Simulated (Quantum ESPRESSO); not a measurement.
CaHBr under changes of volume

One of the cells (19.625 Å³/atom); the others are scaled copies at fixed shape and fractional positions:

```
CELL_PARAMETERS angstrom
3.85800 0.00000 0.00000
0.00000 3.85800 0.00000
0.00000 0.00000 7.91100
ATOMIC_POSITIONS crystal
Br 0.50000 0.00000 0.33000
Br 0.00000 0.50000 0.67000
Ca 0.50000 0.00000 0.86000
Ca 0.00000 0.50000 0.14000
H 0.50000 0.50000 0.00000
H 0.00000 0.00000 0.00000
```

* Program: Quantum ESPRESSO 7.5
* Functional: PBEsol
* Potentials or basis: GBRV 1.5 PBEsol
* Cutoff: 612 eV
* Density cutoff: 4898 eV
* k mesh: 7 × 7 × 4
* Occupations: fermi-dirac, width 0.05 eV
* Spin: no spin polarisation

```tsv
volume (Å³/atom)	energy over the lowest point (meV/atom)	pressure (GPa)	gap on the mesh (eV)
18.447	?	?	?
18.840	1.19	0.9	3.69
19.232	0.00	0.0	3.68
19.625	0.84	-0.7	3.68
20.017	3.50	-1.5	3.67
20.410	7.81	-2.1	3.66
20.802	13.59	-2.7	3.64
```

What does the run at 18.447 Å³/atom give?

Energy over the lowest point 4.62 meV/atom; pressure 1.9 GPa; gap on the mesh 3.69 eV.

Worked out: A Birch-Murnaghan fit of order 3 (a polynomial in V^(-2/3)) to the other rows has its minimum at 19.26 Å³/atom with B0 = V·E''(V) = 40 GPa and B' = 4.2 at fixed shape and positions, which overstates the stiffness. It gives 4.64 meV/atom at 18.447 Å³/atom, against the run's 4.62, and -dE/dV = 1.9 GPa, against 1.9. 

Energies are extrapolated to zero smearing.

Caveats: an odd mesh through Γ misses points on the zone boundary, where band edges often lie. Spin-orbit coupling on Br is left out.

Cost: 7 timed runs behind this (PBEsol single point; inputs of 6 atoms) took 23 to 30 s of wall time each (median 25 s), on 2 MPI ranks of AMD EPYC 9R45 (Zen 5). Launch command: `OMP_NUM_THREADS=1 mpirun -n 2 pw.x -nk 2 -in pw.in > pw.out`. The hosts were shared with other jobs.
